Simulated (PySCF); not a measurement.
# Cl3Sn: levels of theory

Aim: for Cl3Sn, compare levels of theory; the runs are relaxation and vibrations and intensities.

Method: relaxation, b3lyp, def2-tzvpd, and further levels as typed in the inputs, in PySCF 2.14.0.

## Step 1: Starting point

Bond lengths: Sn1–Cl2 2.524 Å, Sn1–Cl3 2.525 Å, Sn1–Cl4 2.525 Å. Angles: Cl2–Sn1–Cl3 92.2°, Cl2–Sn1–Cl4 92.2°, Cl3–Sn1–Cl4 92.2°.

As a file:

```xyz
4

Sn    0.0000    0.0000    0.0000
Cl    2.1000    0.0000    1.4000
Cl   -1.0500    1.8200    1.4000
Cl   -1.0500   -1.8200    1.4000
```

## Step 2: Relaxation: Cl3Sn, charge -1

run.py reads:

```python
from pyscf import gto, dft
from pyscf.geomopt.geometric_solver import optimize
mol = gto.M(atom="mol.xyz", basis="def2-tzvpd", charge=-1, verbose=4)
mol.set(ecp='def2-tzvpd').build()
mf = dft.RKS(mol, xc="b3lyp").density_fit().run(conv_tol=1e-9)
m = optimize(mf, maxsteps=60)
print("optimised structure (A):")
for k in range(m.natm): print(m.atom_symbol(k), *(f"{x:.8f}" for x in m.atom_coords(unit="A")[k]))
```

The run is started by

```console
$ python run.py
```

Standard output:

```text
[INPUT] num. atoms = 4
[INPUT] num. electrons = 102
[INPUT] charge = -1
[INPUT] spin (= nelec alpha-beta = 2S) = 0
[INPUT] symmetry False subgroup None
[INPUT] Mole.unit = angstrom
[INPUT] Symbol           X                Y                Z      unit          X                Y                Z       unit  Magmom
[INPUT]  1 Sn     0.000000000000   0.000000000000   0.000000000000 AA    0.000000000000   0.000000000000   0.000000000000 Bohr   0.0
[INPUT]  2 Cl     2.100000000000   0.000000000000   1.400000000000 AA    3.968424861587   0.000000000000   2.645616574391 Bohr   0.0
[INPUT]  3 Cl    -1.050000000000   1.820000000000   1.400000000000 AA   -1.984212430793   3.439301546708   2.645616574391 Bohr   0.0
[INPUT]  4 Cl    -1.050000000000  -1.820000000000   1.400000000000 AA   -1.984212430793  -3.439301546708   2.645616574391 Bohr   0.0

nuclear repulsion = 660.605168775622
number of shells = 66
number of NR pGTOs = 313
number of NR cGTOs = 194
basis = def2-tzvpd
ecp = {}

WARN: ECP not specified. The basis set def2-tzvpd include an ECP. Recommended ECP: def2-TZVPD.

******** <class 'pyscf.df.df_jk.DFRKS'> ********
method = DFRKS
initial guess = minao
damping factor = 0
level_shift factor = 0
DIIS = <class 'pyscf.scf.diis.CDIIS'>
diis_start_cycle = 1
diis_space = 8
diis_damp = 0
SCF conv_tol = 1e-09
SCF conv_tol_grad = None
SCF max_cycles = 50
direct_scf = False
XC library pyscf.dft.libxc version 7.0.0
    S. Lehtola, C. Steigemann, M. J.T. Oliveira, and M. A.L. Marques.,  SoftwareX 7, 1–5 (2018)
XC functionals = b3lyp
    P. J. Stephens, F. J. Devlin, C. F. Chabalowski, and M. J. Frisch.,  J. Phys. Chem. 98, 11623 (1994)
radial grids:
    Treutler-Ahlrichs [JCP 102, 346 (1995); DOI:10.1063/1.469408] (M4) radial grids

becke partition: Becke, JCP 88, 2547 (1988); DOI:10.1063/1.454033
pruning grids: <function nwchem_prune at 0x70ab2498db20>
grids dens level: 3
symmetrized grids: False
atomic radii adjust function: <function treutler_atomic_radii_adjust at 0x70ab2498e840>
small_rho_cutoff = 0
Set gradient conv threshold to 3.16228e-05
Initial guess from minao.
tot grids = 78600
******** <class 'pyscf.df.df.DF'> ********
auxbasis = def2-tzvp-jkfit
init E= -1558.32656264459
  HOMO = -0.598332552014754  LUMO = -0.505046236658886  gap/eV = 2.53845
cycle= 1 E= -1593.52504338814  delta_E= -35.2  |g|= 2.92  |ddm|= 30.9
  HOMO = 0.169919064670575  LUMO = 0.184144028892533  gap/eV = 0.38708
cycle= 2 E= -1539.11640754163  delta_E= 54.4  |g|= 9.18  |ddm|= 69.5
  HOMO = -0.271606977044264  LUMO = -0.0860695810417964  gap/eV = 5.04873
cycle= 3 E= -1595.07789078287  delta_E=  -56  |g|=    1  |ddm|= 69.2
  HOMO = -0.0705694118075707  LUMO = 0.120834756976498  gap/eV = 5.20837
cycle= 4 E= -1595.30852453967  delta_E= -0.231  |g|= 0.376  |ddm|= 2.19
  HOMO = -0.104660109621178  LUMO = 0.100113396027584  gap/eV = 5.57217
cycle= 5 E= -1595.3323781793  delta_E= -0.0239  |g|= 0.0777  |ddm|= 0.377
  HOMO = -0.111445776598613  LUMO = 0.0950602267719669  gap/eV = 5.61931
cycle= 6 E= -1595.3332481326  delta_E= -0.00087  |g|= 0.0321  |ddm|= 0.0836
  HOMO = -0.108750367104524  LUMO = 0.0964652057420181  gap/eV = 5.58420
cycle= 7 E= -1595.33344991651  delta_E= -0.000202  |g|= 0.013  |ddm|= 0.0348
  HOMO = -0.108067186498112  LUMO = 0.0974515642050555  gap/eV = 5.59245
cycle= 8 E= -1595.33349637208  delta_E= -4.65e-05  |g|= 0.00263  |ddm|= 0.0187
  HOMO = -0.107915127497614  LUMO = 0.0974871413025067  gap/eV = 5.58928
cycle= 9 E= -1595.33349802052  delta_E= -1.65e-06  |g|= 0.000402  |ddm|= 0.00337
  HOMO = -0.107852632048906  LUMO = 0.0975242819423451  gap/eV = 5.58859
cycle= 10 E= -1595.33349805075  delta_E= -3.02e-08  |g|= 8.63e-05  |ddm|= 0.000552
  HOMO = -0.107862650511444  LUMO = 0.0975156146249831  gap/eV = 5.58863
cycle= 11 E= -1595.3334980525  delta_E= -1.76e-09  |g|= 3.09e-05  |ddm|= 9.27e-05
  HOMO = -0.107862302282446  LUMO = 0.0975167866459597  gap/eV = 5.58865
cycle= 12 E= -1595.33349805276  delta_E= -2.56e-10  |g|= 4.07e-06  |ddm|= 2.54e-05
  HOMO = -0.107861938277638  LUMO = 0.0975167012643862  gap/eV = 5.58864
Extra cycle  E= -1595.33349805276  delta_E= 1.59e-12  |g|= 5.66e-06  |ddm|= 1.02e-05
converged SCF energy = -1595.33349805276
Create scanner for <class 'pyscf.df.grad.rks.Gradients'>
Create scanner for <class 'pyscf.df.df_jk.DFRKS'>

Geometry optimization cycle 1
Cartesian coordinates (Angstrom)
 Atom        New coordinates             dX        dY        dZ
  Sn   0.000000   0.000000   0.000000    0.000000  0.000000  0.000000
  Cl   2.100000   0.000000   1.400000    0.000000  0.000000 -0.000000
  Cl  -1.050000   1.820000   1.400000    0.000000  0.000000 -0.000000
  Cl  -1.050000  -1.820000   1.400000    0.000000  0.000000 -0.000000

WARN: Mole.unit (angstrom) is changed to Bohr

New geometry
   1 Sn     0.000000000000   0.000000000000   0.000000000000 AA    0.000000000000   0.000000000000   0.000000000000 Bohr
   2 Cl     2.100000000000   0.000000000000   1.400000000000 AA    3.968424861587   0.000000000000   2.645616574391 Bohr
   3 Cl    -1.050000000000   1.820000000000   1.400000000000 AA   -1.984212430793   3.439301546708   2.645616574391 Bohr
   4 Cl    -1.050000000000  -1.820000000000   1.400000000000 AA   -1.984212430793  -3.439301546708   2.645616574391 Bohr

******** <class 'pyscf.scf.hf.DFRKS_Scanner'> ********
method = DFRKS_Scanner
initial guess = minao
damping factor = 0
level_shift factor = 0
DIIS = <class 'pyscf.scf.diis.CDIIS'>
diis_start_cycle = 1
diis_space = 8
diis_damp = 0
SCF conv_tol = 1e-09
SCF conv_tol_grad = None
SCF max_cycles = 50
direct_scf = False
XC library pyscf.dft.libxc version 7.0.0
    S. Lehtola, C. Steigemann, M. J.T. Oliveira, and M. A.L. Marques.,  SoftwareX 7, 1–5 (2018)
XC functionals = b3lyp
    P. J. Stephens, F. J. Devlin, C. F. Chabalowski, and M. J. Frisch.,  J. Phys. Chem. 98, 11623 (1994)
radial grids:
    Treutler-Ahlrichs [JCP 102, 346 (1995); DOI:10.1063/1.469408] (M4) radial grids

becke partition: Becke, JCP 88, 2547 (1988); DOI:10.1063/1.454033
pruning grids: <function nwchem_prune at 0x70ab2498db20>
grids dens level: 3
symmetrized grids: False
atomic radii adjust function: <function treutler_atomic_radii_adjust at 0x70ab2498e840>
small_rho_cutoff = 0
Set gradient conv threshold to 3.16228e-05
tot grids = 78600
******** <class 'pyscf.df.df.DF'> ********
auxbasis = def2-tzvp-jkfit
init E= -1595.33349805276
  HOMO = -0.107862304330041  LUMO = 0.097516753432841  gap/eV = 5.58865
cycle= 1 E= -1595.33349805275  delta_E= 1.02e-11  |g|= 8.13e-06  |ddm|= 1.31e-05
  HOMO = -0.10786190597954  LUMO = 0.0975165533915869  gap/eV = 5.58863
Extra cycle  E= -1595.33349805272  delta_E= 2.27e-11  |g|= 1.17e-05  |ddm|= 1.85e-05
converged SCF energy = -1595.33349805272

******** <class 'pyscf.grad.rhf.Gradients_Scanner'> for <class 'pyscf.scf.hf.DFRKS_Scanner'> ********
unit = Eh/Bohr
grid_response = False
--------------- DFRKS_Scanner gradients ---------------
         x                y                z
0 Sn     0.0000607054     0.0000000000    -0.0166886639
1 Cl    -0.0003786416     0.0000000000     0.0055380769
2 Cl     0.0001547093    -0.0001980534     0.0055386452
3 Cl     0.0001547093     0.0001980534     0.0055386452
----------------------------------------------
cycle 1: E = -1595.33349805  dE = -1595.33  norm(grad) = 0.0192564

Geometry optimization cycle 2
Cartesian coordinates (Angstrom)
 Atom        New coordinates             dX        dY        dZ
  Sn   0.000032  -0.000000   0.085054    0.000032 -0.000000  0.085054
  Cl   2.151793  -0.000000   1.372064    0.051793 -0.000000 -0.027936
  Cl  -1.075732   1.863205   1.372992   -0.025732  0.043205 -0.027008
  Cl  -1.075732  -1.863205   1.372992   -0.025732 -0.043205 -0.027008
New geometry
   1 Sn     0.000032072075  -0.000000000001   0.085054061283 AA    0.000060607438  -0.000000000002   0.160728881607 Bohr
   2 Cl     2.151793004262  -0.000000000001   1.372064232366 AA    4.066299454810  -0.000000000002   2.592825624484 Bohr
   3 Cl    -1.075732243383   1.863204682279   1.372992328339 AA   -2.032839323357   3.520946563515   2.594579471689 Bohr
   4 Cl    -1.075732243386  -1.863204682281   1.372992328337 AA   -2.032839323364  -3.520946563518   2.594579471687 Bohr

******** <class 'pyscf.scf.hf.DFRKS_Scanner'> ********
method = DFRKS_Scanner
initial guess = minao
damping factor = 0
level_shift factor = 0
DIIS = <class 'pyscf.scf.diis.CDIIS'>
diis_start_cycle = 1
diis_space = 8
diis_damp = 0
SCF conv_tol = 1e-09
SCF conv_tol_grad = None
SCF max_cycles = 50
direct_scf = False
XC library pyscf.dft.libxc version 7.0.0
    S. Lehtola, C. Steigemann, M. J.T. Oliveira, and M. A.L. Marques.,  SoftwareX 7, 1–5 (2018)
XC functionals = b3lyp
    P. J. Stephens, F. J. Devlin, C. F. Chabalowski, and M. J. Frisch.,  J. Phys. Chem. 98, 11623 (1994)
radial grids:
    Treutler-Ahlrichs [JCP 102, 346 (1995); DOI:10.1063/1.469408] (M4) radial grids

becke partition: Becke, JCP 88, 2547 (1988); DOI:10.1063/1.454033
pruning grids: <function nwchem_prune at 0x70ab2498db20>
grids dens level: 3
symmetrized grids: False
atomic radii adjust function: <function treutler_atomic_radii_adjust at 0x70ab2498e840>
small_rho_cutoff = 0
Set gradient conv threshold to 3.16228e-05
tot grids = 78600
******** <class 'pyscf.df.df.DF'> ********
auxbasis = def2-tzvp-jkfit
init E= -1595.34999398764
  HOMO = -0.0974104184955879  LUMO = 0.107116837281088  gap/eV = 5.56547
cycle= 1 E= -1595.33577811632  delta_E= 0.0142  |g|= 0.0139  |ddm|= 0.126
  HOMO = -0.103095991631888  LUMO = 0.102871397338848  gap/eV = 5.60466
cycle= 2 E= -1595.33580211161  delta_E= -2.4e-05  |g|= 0.0148  |ddm|= 0.0328
  HOMO = -0.102203793414278  LUMO = 0.103525672090424  gap/eV = 5.59818
cycle= 3 E= -1595.33585536476  delta_E= -5.33e-05  |g|= 0.0012  |ddm|= 0.0121
  HOMO = -0.102202493045947  LUMO = 0.103564911451247  gap/eV = 5.59922
cycle= 4 E= -1595.3358556122  delta_E= -2.47e-07  |g|= 0.000674  |ddm|= 0.00126
  HOMO = -0.102167399160008  LUMO = 0.103575254539532  gap/eV = 5.59854
cycle= 5 E= -1595.33585571  delta_E= -9.78e-08  |g|= 0.00024  |ddm|= 0.000828
  HOMO = -0.10216611905965  LUMO = 0.103581476487723  gap/eV = 5.59868
cycle= 6 E= -1595.33585572509  delta_E= -1.51e-08  |g|= 4.3e-05  |ddm|= 0.000271
  HOMO = -0.10217135957944  LUMO = 0.103577328763802  gap/eV = 5.59871
cycle= 7 E= -1595.33585572553  delta_E= -4.37e-10  |g|= 1.9e-05  |ddm|= 6.97e-05
  HOMO = -0.102170205537737  LUMO = 0.10357894693996  gap/eV = 5.59872
Extra cycle  E= -1595.33585572542  delta_E= 1.07e-10  |g|= 2.77e-05  |ddm|= 4.68e-05
converged SCF energy = -1595.33585572542

******** <class 'pyscf.grad.rhf.Gradients_Scanner'> for <class 'pyscf.scf.hf.DFRKS_Scanner'> ********
unit = Eh/Bohr
grid_response = False
--------------- DFRKS_Scanner gradients ---------------
         x                y                z
0 Sn     0.0000334137    -0.0000000000    -0.0042810063
1 Cl    -0.0008946868     0.0000000000     0.0015169462
2 Cl     0.0005183493    -0.0007509031     0.0014485204
3 Cl     0.0005183493     0.0007509031     0.0014485204
----------------------------------------------
cycle 2: E = -1595.33585573  dE = -0.00235767  norm(grad) = 0.0052241

Geometry optimization cycle 3
Cartesian coordinates (Angstrom)
 Atom        New coordinates             dX        dY        dZ
  Sn  -0.002755  -0.000000   0.130397   -0.002787 -0.000000  0.045343
  Cl   2.186582  -0.000000   1.352612    0.034789 -0.000000 -0.019453
  Cl  -1.097336   1.893920   1.355835   -0.021604  0.030715 -0.017157
  Cl  -1.097336  -1.893920   1.355835   -0.021604 -0.030715 -0.017157
New geometry
   1 Sn    -0.002754917885  -0.000000000003   0.130396604973 AA   -0.005206040299  -0.000000000005   0.246413870971 Bohr
   2 Cl     2.186582493699  -0.000000000001   1.352611619407 AA    4.132042061860  -0.000000000002   2.556065513583 Bohr
   3 Cl    -1.097335903628   1.893919895089   1.355835190473 AA   -2.073664324509   3.578989903582   2.562157180042 Bohr
   4 Cl    -1.097335903625  -1.893919895095   1.355835190474 AA   -2.073664324503  -3.578989903595   2.562157180044 Bohr

******** <class 'pyscf.scf.hf.DFRKS_Scanner'> ********
method = DFRKS_Scanner
initial guess = minao
damping factor = 0
level_shift factor = 0
DIIS = <class 'pyscf.scf.diis.CDIIS'>
diis_start_cycle = 1
diis_space = 8
diis_damp = 0
SCF conv_tol = 1e-09
SCF conv_tol_grad = None
SCF max_cycles = 50
direct_scf = False
XC library pyscf.dft.libxc version 7.0.0
    S. Lehtola, C. Steigemann, M. J.T. Oliveira, and M. A.L. Marques.,  SoftwareX 7, 1–5 (2018)
XC functionals = b3lyp
    P. J. Stephens, F. J. Devlin, C. F. Chabalowski, and M. J. Frisch.,  J. Phys. Chem. 98, 11623 (1994)
radial grids:
    Treutler-Ahlrichs [JCP 102, 346 (1995); DOI:10.1063/1.469408] (M4) radial grids

becke partition: Becke, JCP 88, 2547 (1988); DOI:10.1063/1.454033
pruning grids: <function nwchem_prune at 0x70ab2498db20>
grids dens level: 3
symmetrized grids: False
atomic radii adjust function: <function treutler_atomic_radii_adjust at 0x70ab2498e840>
small_rho_cutoff = 0
Set gradient conv threshold to 3.16228e-05
tot grids = 78600
******** <class 'pyscf.df.df.DF'> ********
auxbasis = def2-tzvp-jkfit
init E= -1595.33814525207
  HOMO = -0.0988080496052007  LUMO = 0.10285041201836  gap/eV = 5.48741
cycle= 1 E= -1595.33617827736  delta_E= 0.00197  |g|= 0.00993  |ddm|= 0.0806
  HOMO = -0.0999070619260578  LUMO = 0.102552892183288  gap/eV = 5.50922
cycle= 2 E= -1595.33617716466  delta_E= 1.11e-06  |g|= 0.0115  |ddm|= 0.0158
  HOMO = -0.0999285786357181  LUMO = 0.102340542069799  gap/eV = 5.50402
cycle= 3 E= -1595.33620874878  delta_E= -3.16e-05  |g|= 0.000885  |ddm|= 0.0099
  HOMO = -0.0998496599440165  LUMO = 0.102423930304104  gap/eV = 5.50414
cycle= 4 E= -1595.33620888407  delta_E= -1.35e-07  |g|= 0.000552  |ddm|= 0.00132
  HOMO = -0.0998928644411525  LUMO = 0.102387425528113  gap/eV = 5.50433
cycle= 5 E= -1595.33620896015  delta_E= -7.61e-08  |g|= 7.37e-05  |ddm|= 0.000703
  HOMO = -0.0998876543488711  LUMO = 0.102392484515717  gap/eV = 5.50432
cycle= 6 E= -1595.33620896137  delta_E= -1.23e-09  |g|= 4.81e-05  |ddm|= 0.000128
  HOMO = -0.0998881104354444  LUMO = 0.10239140579391  gap/eV = 5.50431
cycle= 7 E= -1595.33620896197  delta_E= -5.97e-10  |g|= 5.77e-06  |ddm|= 5.04e-05
  HOMO = -0.0998889735900485  LUMO = 0.102391045047728  gap/eV = 5.50432
Extra cycle  E= -1595.33620896197  delta_E= 2.5e-12  |g|= 5.22e-06  |ddm|= 1.01e-05
converged SCF energy = -1595.33620896197

******** <class 'pyscf.grad.rhf.Gradients_Scanner'> for <class 'pyscf.scf.hf.DFRKS_Scanner'> ********
unit = Eh/Bohr
grid_response = False
--------------- DFRKS_Scanner gradients ---------------
         x                y                z
0 Sn     0.0000474202     0.0000000000     0.0005938068
1 Cl    -0.0003659665    -0.0000000000    -0.0001175278
2 Cl     0.0002787604    -0.0003645628    -0.0001750422
3 Cl     0.0002787604     0.0003645628    -0.0001750422
----------------------------------------------
cycle 3: E = -1595.33620896  dE = -0.000353237  norm(grad) = 0.000992525

Geometry optimization cycle 4
Cartesian coordinates (Angstrom)
 Atom        New coordinates             dX        dY        dZ
  Sn  -0.005540  -0.000000   0.129962   -0.002785 -0.000000 -0.000434
  Cl   2.188021  -0.000000   1.350108    0.001439  0.000000 -0.002503
  Cl  -1.101923   1.897099   1.354527   -0.004587  0.003179 -0.001309
  Cl  -1.101923  -1.897099   1.354527   -0.004587 -0.003179 -0.001309
New geometry
   1 Sn    -0.005540305154  -0.000000000004   0.129962360394 AA   -0.010469659388  -0.000000000007   0.245593267647 Bohr
   2 Cl     2.188021372182  -0.000000000001   1.350108346441 AA    4.134761148118  -0.000000000001   2.551335013264 Bohr
   3 Cl    -1.101922519329   1.897099193117   1.354526607143 AA   -2.082331772023   3.584997906124   2.559684315936 Bohr
   4 Cl    -1.101922519322  -1.897099193128   1.354526607144 AA   -2.082331772010  -3.584997906146   2.559684315938 Bohr

******** <class 'pyscf.scf.hf.DFRKS_Scanner'> ********
method = DFRKS_Scanner
initial guess = minao
damping factor = 0
level_shift factor = 0
DIIS = <class 'pyscf.scf.diis.CDIIS'>
diis_start_cycle = 1
diis_space = 8
diis_damp = 0
SCF conv_tol = 1e-09
SCF conv_tol_grad = None
SCF max_cycles = 50
direct_scf = False
XC library pyscf.dft.libxc version 7.0.0
    S. Lehtola, C. Steigemann, M. J.T. Oliveira, and M. A.L. Marques.,  SoftwareX 7, 1–5 (2018)
XC functionals = b3lyp
    P. J. Stephens, F. J. Devlin, C. F. Chabalowski, and M. J. Frisch.,  J. Phys. Chem. 98, 11623 (1994)
radial grids:
    Treutler-Ahlrichs [JCP 102, 346 (1995); DOI:10.1063/1.469408] (M4) radial grids

becke partition: Becke, JCP 88, 2547 (1988); DOI:10.1063/1.454033
pruning grids: <function nwchem_prune at 0x70ab2498db20>
grids dens level: 3
symmetrized grids: False
atomic radii adjust function: <function treutler_atomic_radii_adjust at 0x70ab2498e840>
small_rho_cutoff = 0
Set gradient conv threshold to 3.16228e-05
tot grids = 78600
******** <class 'pyscf.df.df.DF'> ********
auxbasis = def2-tzvp-jkfit
init E= -1595.33468637289
  HOMO = -0.100430801920205  LUMO = 0.101601113635537  gap/eV = 5.49757
cycle= 1 E= -1595.33621248586  delta_E= -0.00153  |g|= 0.00228  |ddm|= 0.00916
  HOMO = -0.100113104073909  LUMO = 0.101928299061744  gap/eV = 5.49783
cycle= 2 E= -1595.33621183074  delta_E= 6.55e-07  |g|= 0.00295  |ddm|= 0.0054
  HOMO = -0.100191237505594  LUMO = 0.101825321420608  gap/eV = 5.49715
cycle= 3 E= -1595.33621372314  delta_E= -1.89e-06  |g|= 0.000116  |ddm|= 0.00296
  HOMO = -0.100185894380828  LUMO = 0.101826698870888  gap/eV = 5.49704
cycle= 4 E= -1595.33621372496  delta_E= -1.82e-09  |g|= 2.99e-05  |ddm|= 0.000145
  HOMO = -0.100189481326058  LUMO = 0.101824788796045  gap/eV = 5.49709
cycle= 5 E= -1595.33621372516  delta_E= -1.96e-10  |g|= 9.49e-06  |ddm|= 5.77e-05
  HOMO = -0.100189220167793  LUMO = 0.101824759486003  gap/eV = 5.49708
Extra cycle  E= -1595.33621372513  delta_E= 2.52e-11  |g|= 1.41e-05  |ddm|= 2.34e-05
converged SCF energy = -1595.33621372513

******** <class 'pyscf.grad.rhf.Gradients_Scanner'> for <class 'pyscf.scf.hf.DFRKS_Scanner'> ********
unit = Eh/Bohr
grid_response = False
--------------- DFRKS_Scanner gradients ---------------
         x                y                z
0 Sn     0.0000644987     0.0000000000     0.0001075368
1 Cl     0.0000082959     0.0000000000     0.0000361791
2 Cl     0.0000842707    -0.0000385418    -0.0000100134
3 Cl     0.0000842707     0.0000385418    -0.0000100134
----------------------------------------------
cycle 4: E = -1595.33621373  dE = -4.76317e-06  norm(grad) = 0.000185679

Geometry optimization cycle 5
Cartesian coordinates (Angstrom)
 Atom        New coordinates             dX        dY        dZ
  Sn  -0.009833  -0.000000   0.128273   -0.004292 -0.000000 -0.001689
  Cl   2.185654  -0.000000   1.346851   -0.002368 -0.000000 -0.003258
  Cl  -1.106519   1.898135   1.352920   -0.004597  0.001036 -0.001606
  Cl  -1.106519  -1.898135   1.352920   -0.004597 -0.001036 -0.001606
New geometry
   1 Sn    -0.009832677341  -0.000000000006   0.128272921157 AA   -0.018581067246  -0.000000000011   0.242400690185 Bohr
   2 Cl     2.185653549422  -0.000000000002   1.346850664774 AA    4.130286611592  -0.000000000004   2.545178887112 Bohr
   3 Cl    -1.106519460256   1.898135272147   1.352920356903 AA   -2.091018731385   3.586955811735   2.556648942896 Bohr
   4 Cl    -1.106519460251  -1.898135272163   1.352920356903 AA   -2.091018731376  -3.586955811766   2.556648942896 Bohr

******** <class 'pyscf.scf.hf.DFRKS_Scanner'> ********
method = DFRKS_Scanner
initial guess = minao
damping factor = 0
level_shift factor = 0
DIIS = <class 'pyscf.scf.diis.CDIIS'>
diis_start_cycle = 1
diis_space = 8
diis_damp = 0
SCF conv_tol = 1e-09
SCF conv_tol_grad = None
SCF max_cycles = 50
direct_scf = False
XC library pyscf.dft.libxc version 7.0.0
    S. Lehtola, C. Steigemann, M. J.T. Oliveira, and M. A.L. Marques.,  SoftwareX 7, 1–5 (2018)
XC functionals = b3lyp
    P. J. Stephens, F. J. Devlin, C. F. Chabalowski, and M. J. Frisch.,  J. Phys. Chem. 98, 11623 (1994)
radial grids:
    Treutler-Ahlrichs [JCP 102, 346 (1995); DOI:10.1063/1.469408] (M4) radial grids

becke partition: Becke, JCP 88, 2547 (1988); DOI:10.1063/1.454033
pruning grids: <function nwchem_prune at 0x70ab2498db20>
grids dens level: 3
symmetrized grids: False
atomic radii adjust function: <function treutler_atomic_radii_adjust at 0x70ab2498e840>
small_rho_cutoff = 0
Set gradient conv threshold to 3.16228e-05
tot grids = 78600
******** <class 'pyscf.df.df.DF'> ********
auxbasis = def2-tzvp-jkfit
init E= -1595.33568861776
  HOMO = -0.10037593650596  LUMO = 0.101549493955481  gap/eV = 5.49467
cycle= 1 E= -1595.3362135672  delta_E= -0.000525  |g|= 0.000815  |ddm|= 0.00328
  HOMO = -0.100265573128643  LUMO = 0.10166302160703  gap/eV = 5.49476
cycle= 2 E= -1595.33621348247  delta_E= 8.47e-08  |g|= 0.00106  |ddm|= 0.00193
  HOMO = -0.100292692240054  LUMO = 0.10162739182177  gap/eV = 5.49453
cycle= 3 E= -1595.33621372536  delta_E= -2.43e-07  |g|= 4.44e-05  |ddm|= 0.00106
  HOMO = -0.100291110026539  LUMO = 0.10162757396475  gap/eV = 5.49449
cycle= 4 E= -1595.33621372562  delta_E= -2.56e-10  |g|= 1.64e-05  |ddm|= 5.65e-05
  HOMO = -0.100292714113295  LUMO = 0.101626849355935  gap/eV = 5.49451
Extra cycle  E= -1595.33621372557  delta_E= 5.09e-11  |g|= 2.29e-05  |ddm|= 4.23e-05
converged SCF energy = -1595.33621372557

******** <class 'pyscf.grad.rhf.Gradients_Scanner'> for <class 'pyscf.scf.hf.DFRKS_Scanner'> ********
unit = Eh/Bohr
grid_response = False
--------------- DFRKS_Scanner gradients ---------------
         x                y                z
0 Sn     0.0000722379     0.0000000000    -0.0000560693
1 Cl     0.0001382910     0.0000000000     0.0000867167
2 Cl     0.0000163641     0.0000705243     0.0000457420
3 Cl     0.0000163641    -0.0000705243     0.0000457420
----------------------------------------------
cycle 5: E = -1595.33621373  dE = -4.33147e-10  norm(grad) = 0.000222876
optimised structure (A):
Sn -0.00983268 -0.00000000 0.12827292
Cl 2.18565355 -0.00000000 1.34685066
Cl -1.10651946 1.89813527 1.35292036
Cl -1.10651946 -1.89813527 1.35292036
```

Wall time 28 s (4 threads of Intel Xeon 6975P-C (Granite Rapids), shared host).

[end of part 1 of 4]
